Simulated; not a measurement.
# Mo3Ru2: one candidate of a structure search, part 3 of 4

Aim: relax a trial structure of Mo3Ru2 and see where it ends.

DFT PBE, scalar-relativistic, plane waves, PAW.

## Step 4: Spin check on a coarse mesh

input.yaml reads:

```yaml
crystal:
  lattice:
    - [2.7571913887, 0.0, 0.0]
    - [-1.3785956943, 2.3877977857, 0.0]
    - [0.0, 0.0, 22.8484939671]
  atoms:
    - { symbol: Mo, position: [0.3333333333, 0.6666666667, 0.6079751578], spin: 1.0 }
    - { symbol: Mo, position: [0.3333333333, 0.6666666667, 0.8037963419], spin: 1.0 }
    - { symbol: Mo, position: [0.3333333333, 0.6666666667, 0.0], spin: 1.0 }
    - { symbol: Mo, position: [0.3333333333, 0.6666666667, 0.1962036581], spin: 1.0 }
    - { symbol: Mo, position: [0.3333333333, 0.6666666667, 0.3920248422], spin: 1.0 }
    - { symbol: Mo, position: [0.6666666667, 0.3333333333, 0.5], spin: 1.0 }
    - { symbol: Ru, position: [0.6666666667, 0.3333333333, 0.705275875], spin: 1.0 }
    - { symbol: Ru, position: [0.6666666667, 0.3333333333, 0.9018997758], spin: 1.0 }
    - { symbol: Ru, position: [0.6666666667, 0.3333333333, 0.0981002242], spin: 1.0 }
    - { symbol: Ru, position: [0.6666666667, 0.3333333333, 0.294724125], spin: 1.0 }
basis:
  ecutwfc: 420
kpoints:
  mp_grid: { grid: [6, 6, 1] }
hamiltonian:
  xc: pbe
scf:
  occupations: { method: gaussian, width: 0.1 }
  lower_state_search: "off"
output:
  forces: true
  stress: true
  eigenvalues: true
  populations: true
magnetization:
  spin_polarized: true
```

On the command line:

```sh
$ dft run input.yaml --threads 1 --pin off --max-ram 2560MiB --backend cpu --events-out ev --progress --plain --runs-dir out
```

The program printed (excerpt; [...] marks lines left out):

```text
[...]
SCF converged after 18 iterations
Magnetization: 0.0000 μB (74.0000 up, 74.0000 down)
Absolute magnetization: 0.0000 μB (∫|ρ↑−ρ↓|, with the PAW one-centre terms)
Spin contamination: 0.0000 ħ² per cell (⟨S²⟩ above its minimum at these occupations)
[...]
Free energy (F): -53249.356610 eV
[...]
E sigma→0 (E₀):  -53249.328059 eV
Entropy (-TS):   -0.057103 eV (-5.710 meV/atom)
Fermi energy:    21.316420 eV
[...]
--- Löwdin populations: 10 sites ---
  site symbol       q [e]    m [muB]
     0     Mo     13.9184    -0.0000
     1     Mo     13.9065     0.0000
     2     Mo     13.9087     0.0000
     3     Mo     13.9065     0.0000
     4     Mo     13.9184    -0.0000
     5     Mo     13.9188     0.0000
     6     Ru     15.9506     0.0000
     7     Ru     15.9443    -0.0000
     8     Ru     15.9443    -0.0000
     9     Ru     15.9506     0.0000
  spilling = 0.004952 (of n_electrons = 148.000000)
```

It took 17 s on 1 thread of Intel Xeon 6975P-C (Granite Rapids), shared host; peak memory 0.53 GiB.

Per atom:

```csv
atom,Löwdin electrons
Mo1,13.92
Mo2,13.91
Mo3,13.91
Mo4,13.91
Mo5,13.92
Mo6,13.92
Ru7,15.95
Ru8,15.94
Ru9,15.94
Ru10,15.95
```

The Löwdin counts miss 0.73 of the 148 electrons, which the atomic orbitals do not span, so they are no charges.

The same cell is solved with trial moments on Mo and Ru. The largest site moment that stays is 0.00 μB and the cell's total 0.00 μB. The workflow keeps spin only above 0.25 μB on a site, so the next run goes without spin.

(Part 3 of 4 ends here.)
